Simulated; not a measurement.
# CuN (triplet): trial inputs and their diagnosis

2 inputs are run for CuN (triplet) as typed; the log has to tell whether the result can be used and what must change.

Method: the settings change from run to run; program: unnamed code, Gaussian basis.

9 further runs of the same task are left out: 3 that didn't finish, 6 set aside as unsound or not needed.

## (1) The geometry

The geometry is a PBE0/def2-TZVP stationary point (not a proven minimum) of the parent state, kept for this charge and spin.

2 atoms, charge 0, spin multiplicity 3.

Atoms are counted from 1 here; the program's logs count them from 0.

Bond lengths: Cu1–N2 1.739 Å.

## (2) Input 1

Contents of in.yaml:

```yaml
crystal:
  periodic: [false, false, false]
  atoms:
    - {symbol: Cu, position_ang: [0.000000, 0.000000, 0.000000]}
    - {symbol: N, position_ang: [0.000000, 0.000000, 1.738600]}
basis:
  gaussian: {orbitals: def2-SVP}
magnetization: {spin_polarized: false, initial_magnetization: 3}
correlation: {method: sc_nevpt2, electrons: valence, active_space: {window: {electrons: 2, orbitals: 3}}}
accuracy: high
scf: {lower_state_search: light}
```

Launch:

```bash
$ dft run in.yaml --threads 1 --pin off --events-out ev --progress --plain --max-ram 2393MiB
```

Log:

```text
Error: a molecule whose nuclei and cores have a total charge of 36 cannot have a net charge of 0 together with 3 unpaired electrons
```

Wall time 0.03 s (1 thread of Arm Neoverse V1, shared host).

**Diagnosis.** The run was refused. The number of unpaired electrons doesn't fit the electron count. Fix: make charge and initial_magnetization agree.

## (3) Input 2

Contents of in.yaml:

```yaml
crystal:
  periodic: [false, false, false]
  atoms:
    - {symbol: Cu, position_ang: [0.000000, 0.000000, 0.000000]}
    - {symbol: N, position_ang: [0.000000, 0.000000, 1.738600]}
basis:
  gaussian: {orbitals: STO-3G}
magnetization: {spin_polarized: false, initial_magnetization: 2}
hamiltonian: {xc: {name: r2SCAN}}
correlation: {method: ccsd_t, frozen_orbitals: {Cu: 0}}
accuracy: high
scf: {lower_state_search: full}
output: {forces: true}
```

The command is unchanged.

Log:

```text
Functional definition: r2SCAN
  name "r2SCAN"
  cite "Furness, Kaplan, Ning, Perdew & Sun, J. Phys. Chem. Lett. 11, 8208 (2020) doi:10.1021/acs.jpclett.0c02405"
  cite "Furness, Kaplan, Ning, Perdew & Sun, J. Phys. Chem. Lett. 11, 9248 (2020) doi:10.1021/acs.jpclett.0c03077"
  parent r2scan
  parameter k0 = 0.174
  parameter k1 = 0.065
  parameter a1 = 4.9479
  exchange = r2scan_x(k0 = k0, k1 = k1, a1 = a1)
  correlation = r2scan_c
Error: "frozen_orbitals" has no count for N
```

Run time: 0.27 s. Hardware: 1 thread of Arm Neoverse V1, shared host.

What is wrong: The run was refused. The frozen-orbital counts are incomplete or too large. Fix: leave frozen_orbitals out, or give each element a count that its core has.

## (4) How the runs ended

```
input                 level    ended                                                            cause    time
    1  NEVPT2(2,3)/def2-SVP  refused  the number of unpaired electrons doesn't fit the electron count  0.03 s
    2        CCSD(T)/STO-3G  refused            the frozen-orbital counts are incomplete or too large  0.27 s
```

2 refused.
